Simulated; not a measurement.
# AlGeH₂ (doublet): from Hartree-Fock to the top rungs at a displaced geometry (v1), cc-pVDZ

Aim: climb from Hartree-Fock through coupled cluster and multireference methods for AlGeH₂ (doublet) at one geometry and basis, and see what each rung misses.

Method: cc-pVDZ, core rule «outside noble gas», up to 19 orbitals frozen; program: unnamed code, Gaussian basis.

To be run: UHF; CCSD(T) on ROHF; CCSD(T) on UHF; BCCD(T) on ROHF; CISD as a restricted active space (open shells left free, so some higher excitations enter); CCSDT(Q) on ROHF; CCSDT(Q) on UHF; CASSCF and MRCISD+Q, 9 electrons in 10 orbitals; CASSCF and NEVPT4(SD), 9 electrons in 10 orbitals; CASSCF and NEVPT2, 9 electrons in 10 orbitals.

28 further runs of the same task are left out: 2 for a known fault of the program, 15 that didn't finish, 11 set aside as unsound or not needed. Runs told in other sessions of the task aren't counted.

### 1 The geometry

The geometry is a PBE0/def2-TZVP stationary point (not a proven minimum) with its atoms shifted at random (size 0.040 Å). No spin-orbit coupling is included. The filled d shell of Ge may be among the frozen orbitals whatever the setting's name suggests.

4 atoms, charge 0, spin multiplicity 2.

Atoms are counted from 1 here; the program's logs count them from 0.

Bond lengths: Ge1–Al2 2.363 Å, Ge1–H3 1.796 Å, Al2–H3 1.931 Å, Al2–H4 1.609 Å. Angles: Al2–Ge1–H3 53.2°, Ge1–Al2–H3 48.2°, Ge1–Al2–H4 161.6°, H3–Al2–H4 113.6°, Ge1–H3–Al2 78.6°.

In the tables R marks a restricted open-shell determinant and U an unrestricted one; 'valence' is the active space of 9 electrons in 10 orbitals; energies count from the table's Hartree-Fock row.

### 2 UHF

Contents of in.yaml:

```yaml
crystal:
  periodic: [false, false, false]
  atoms:
    - {symbol: Ge, position_ang: [0.000306, 0.007370, 0.676761]}
    - {symbol: Al, position_ang: [-0.000528, -0.085587, -1.684371]}
    - {symbol: H, position_ang: [0.047436, 1.401812, -0.453577]}
    - {symbol: H, position_ang: [-0.055340, 0.358114, -3.230139]}
basis:
  gaussian: {orbitals: cc-pVDZ}
magnetization: {spin_polarized: true, initial_magnetization: 1}
hamiltonian: {xc: hf}
output: {orbitals: {seedname: orbitals}}
```

Run with:

```bash
> dft run in.yaml --threads 1 --pin off --events-out ev --progress --plain --max-ram 2393MiB
```

Standard output:

```text
Functional definition: HF
  name "HF"
  cite "Fock, Z. Phys. 61, 126 (1930) doi:10.1007/BF01340294"
  parent pbe
  exchange = exact_x
  correlation = 0
596 factors; integrals over basis functions are off by at most 1.4e-3 eV
mean field evaluation 1: about -63085.1599 eV, gradient 5.9e0 eV
mean field evaluation 2: about -63085.1637 eV, gradient 5.9e0 eV
mean field evaluation 4: about -63085.7396 eV, gradient 5.4e-1 eV
mean field evaluation 8: about -63085.7498 eV, gradient 5.7e-5 eV
mean field evaluation 16: about -63085.5871 eV, gradient 1.0e0 eV
mean field evaluation 32: about -63085.6327 eV, gradient 8.6e-1 eV
mean field evaluation 64: about -63079.9402 eV, gradient 1.2e1 eV
mean field -63085.74984896 eV, -2318.3585458924 hartree, gradient 2.0e-5 eV, S^2 0.765628; 0 other end points of the search recorded, 0 dependent functions left out
reference -63085.74984896 eV, -2318.3585458924 hartree; 24, 23 occupied and 31, 32 virtual orbitals, 596 factors
Total energy: -63085.74984896 eV, -2318.3585458924 hartree
```

It took 2 s on 1 thread of Arm Neoverse V1, shared host.

From the report: ⟨S²⟩ of the determinant 0.766 (pure doublet: 0.75).

### 3 CCSD(T) on ROHF

Changes to in.yaml since step 2:

```diff
@@ -9,4 +9,3 @@
   gaussian: {orbitals: cc-pVDZ}
-magnetization: {spin_polarized: true, initial_magnetization: 1}
-hamiltonian: {xc: hf}
-output: {orbitals: {seedname: orbitals}}
+magnetization: {spin_polarized: false, initial_magnetization: 1}
+correlation: {method: ccsd_t, electrons: outside_noble_gas}
```

The command is unchanged.

Standard output, shortened:

```text
Functional definition: HF
  name "HF"
  cite "Fock, Z. Phys. 61, 126 (1930) doi:10.1007/BF01340294"
  parent pbe
[...]
596 factors; integrals over basis functions are off by at most 1.4e-3 eV
[...]
mean field -63085.67727337 eV, -2318.3558787884 hartree, gradient 2.9e-6 eV, S^2 0.750000; 2 other end points of the search recorded, 0 dependent functions left out
determinant -63085.67727337 eV, -2318.3558787884 hartree, with singles and doubles -63090.34430412 eV, -2318.5273890051 hartree
determinant -63083.89580585 eV, -2318.2904110646 hartree, with singles and doubles -63088.78777245 eV, -2318.4701875212 hartree
determinant -63082.30583424 eV, -2318.2319806857 hartree, with singles and doubles -63087.31026631 eV, -2318.4158901720 hartree
19 core orbitals not correlated: weight in the atoms' cores, before any rotation towards them, 1.000 or more for the frozen orbitals, at most 0.000 for the correlated occupied ones
reference -63085.67727337 eV, -2318.3558787884 hartree; 5, 4 occupied and 31, 32 virtual orbitals, 596 factors
second order -3.74046151 eV of doubles, -0.04022859 eV of singles
cycle   1  -4.66710290 eV  change   -7.2e-5 eV  update   9.1e-4
[...]
cycle   8  -4.66717966 eV  change    7.6e-6 eV  update   7.3e-6
perturbative correction -0.18559346 eV, -0.0068204339 hartree
Total energy: -63090.53004649 eV, -2318.5342149111 hartree
```

Run time: 3.7 s. Hardware: 1 thread of Arm Neoverse V1, shared host.

From the report: correlation -4.8528 eV; T1 0.024; largest double amplitude 0.08.

### 4 CCSD(T) on UHF

Changes to in.yaml since step 3:

```diff
@@ -9,3 +9,3 @@
   gaussian: {orbitals: cc-pVDZ}
-magnetization: {spin_polarized: false, initial_magnetization: 1}
+magnetization: {spin_polarized: true, initial_magnetization: 1}
 correlation: {method: ccsd_t, electrons: outside_noble_gas}
```

The command is unchanged.

Standard output, shortened:

```text
Functional definition: HF
  name "HF"
  cite "Fock, Z. Phys. 61, 126 (1930) doi:10.1007/BF01340294"
  parent pbe
[...]
596 factors; integrals over basis functions are off by at most 1.4e-3 eV
[...]
mean field -63085.74984896 eV, -2318.3585458924 hartree, gradient 4.7e-6 eV, S^2 0.765628; 4 other end points of the search recorded, 0 dependent functions left out
19 core orbitals not correlated: weight in the atoms' cores, before any rotation towards them, 1.000 or more for the frozen orbitals, at most 0.000 for the correlated occupied ones
reference -63085.74984896 eV, -2318.3585458924 hartree; 5, 4 occupied and 31, 32 virtual orbitals, 596 factors
second order -3.69005383 eV of doubles, -0.00000000 eV of singles
cycle   1  -4.31290649 eV  change   -6.2e-1 eV  update   8.0e-2
[...]
cycle  13  -4.59858471 eV  change    9.3e-6 eV  update   7.4e-6
perturbative correction -0.18227720 eV, -0.0066985637 hartree
Total energy: -63090.53071088 eV, -2318.5342393272 hartree
```

Run time: 4.7 s. Hardware: 1 thread of Arm Neoverse V1, shared host.

From the report: ⟨S²⟩ of the determinant 0.766 (pure doublet: 0.75); correlation -4.7809 eV; T1 0.026; largest double amplitude 0.08.

### 5 BCCD(T) on ROHF

Changes to in.yaml since step 4:

```diff
@@ -9,3 +9,3 @@
   gaussian: {orbitals: cc-pVDZ}
-magnetization: {spin_polarized: true, initial_magnetization: 1}
-correlation: {method: ccsd_t, electrons: outside_noble_gas}
+magnetization: {spin_polarized: false, initial_magnetization: 1}
+correlation: {method: bccd_t, electrons: outside_noble_gas}
```

Same command.

Standard output, shortened:

```text
Functional definition: HF
  name "HF"
  cite "Fock, Z. Phys. 61, 126 (1930) doi:10.1007/BF01340294"
  parent pbe
[...]
596 factors; integrals over basis functions are off by at most 1.4e-3 eV
[...]
mean field -63085.67727337 eV, -2318.3558787884 hartree, gradient 2.9e-6 eV, S^2 0.750000; 2 other end points of the search recorded, 0 dependent functions left out
determinant -63085.67727337 eV, -2318.3558787884 hartree, with singles and doubles -63090.34430412 eV, -2318.5273890051 hartree
determinant -63083.89580585 eV, -2318.2904110646 hartree, with singles and doubles -63088.78777245 eV, -2318.4701875212 hartree
determinant -63082.30583424 eV, -2318.2319806857 hartree, with singles and doubles -63087.31026631 eV, -2318.4158901720 hartree
19 core orbitals not correlated: weight in the atoms' cores, before any rotation towards them, 1.000 or more for the frozen orbitals, at most 0.000 for the correlated occupied ones
reference -63085.67727337 eV, -2318.3558787884 hartree; 5, 4 occupied and 31, 32 virtual orbitals, 596 factors
second order -3.74046151 eV of doubles, -0.04022859 eV of singles
cycle   1  -4.66083845 eV  change    6.2e-3 eV  update   8.4e-3
[...]
cycle  10  -4.65871350 eV  change    1.6e-6 eV  update   9.0e-6
perturbative correction -0.19368874 eV, -0.0071179299 hartree
Total energy: -63090.52967561 eV, -2318.5342012818 hartree
```

Run time: 3.9 s. Hardware: 1 thread of Arm Neoverse V1, shared host.

From the report: correlation -4.8524 eV; largest double amplitude 0.08.

### 6 CISD as a restricted active space (open shells left free, so some higher excitations enter)

Changes to in.yaml since step 5:

```diff
@@ -10,2 +10,2 @@
 magnetization: {spin_polarized: false, initial_magnetization: 1}
-correlation: {method: bccd_t, electrons: outside_noble_gas}
+correlation: {active_space: {ras: {orbitals: [4, 1, 31], electrons: 9, max_holes: 2, max_particles: 2}, fixed_orbitals: true}}
```

The command is unchanged.

Standard output:

```text
Functional definition: HF
  name "HF"
  cite "Fock, Z. Phys. 61, 126 (1930) doi:10.1007/BF01340294"
  parent pbe
  exchange = exact_x
  correlation = 0
596 factors; integrals over basis functions are off by at most 1.4e-3 eV
mean field evaluation 1: about -63085.1567 eV, gradient 7.7e0 eV
mean field evaluation 2: about -63085.1603 eV, gradient 7.7e0 eV
mean field evaluation 4: about -63085.6715 eV, gradient 6.3e-1 eV
mean field evaluation 8: about -63085.6773 eV, gradient 1.1e-3 eV
mean field -63085.67727337 eV, -2318.3558787884 hartree, gradient 2.9e-6 eV, S^2 0.750000; 0 other end points of the search recorded, 0 dependent functions left out
reference -63085.67727337 eV, -2318.3558787884 hartree; 24, 23 occupied and 31, 32 virtual orbitals, 596 factors
state -63089.98916146 eV, -2318.5143377531 hartree
Total energy: -63089.98916146 eV, -2318.5143377531 hartree
```

It took 1.7 s on 1 thread of Arm Neoverse V1, shared host.

From the report: 40,956 determinants.

### 7 CCSDT(Q) on ROHF

Changes to in.yaml since step 6:

```diff
@@ -10,2 +10,2 @@
 magnetization: {spin_polarized: false, initial_magnetization: 1}
-correlation: {active_space: {ras: {orbitals: [4, 1, 31], electrons: 9, max_holes: 2, max_particles: 2}, fixed_orbitals: true}}
+correlation: {method: ccsdt_q, electrons: outside_noble_gas}
```

Same command.

Standard output, shortened:

```text
Functional definition: HF
  name "HF"
  cite "Fock, Z. Phys. 61, 126 (1930) doi:10.1007/BF01340294"
  parent pbe
[...]
1070 factors; integrals over basis functions are off by at most 1.9e-7 eV
[...]
mean field -63085.67733809 eV, -2318.3558811668 hartree, gradient 2.8e-6 eV, S^2 0.750000; 2 other end points of the search recorded, 0 dependent functions left out
determinant -63085.67733809 eV, -2318.3558811668 hartree, with singles and doubles -63090.34437246 eV, -2318.5273915164 hartree
determinant -63083.89587831 eV, -2318.2904137274 hartree, with singles and doubles -63088.78784423 eV, -2318.4701901591 hartree
determinant -63082.30589183 eV, -2318.2319828020 hartree, with singles and doubles -63087.31033065 eV, -2318.4158925366 hartree
19 core orbitals not correlated: weight in the atoms' cores, before any rotation towards them, 1.000 or more for the frozen orbitals, at most 0.000 for the correlated occupied ones
reference -63085.67733809 eV, -2318.3558811668 hartree; 5, 4 occupied and 31, 32 virtual orbitals, 1070 factors
second order -3.74049985 eV of doubles, -0.04022847 eV of singles
cycle   1  -4.39876915 eV  change   -6.2e-1 eV  update   8.9e-2
[...]
cycle  20  -4.89185269 eV  change   -3.5e-7 eV  update   7.2e-7
perturbative correction -0.01188509 eV, -0.0004367689 hartree
Total energy: -63090.58107586 eV, -2318.5360902061 hartree
```

Run time: 27 s. Hardware: 1 thread of Arm Neoverse V1, shared host; peak memory 0.29 GiB.

From the report: correlation -4.9037 eV; T1 0.026; largest double amplitude 0.09.

(Continued in part 2 of 2.)
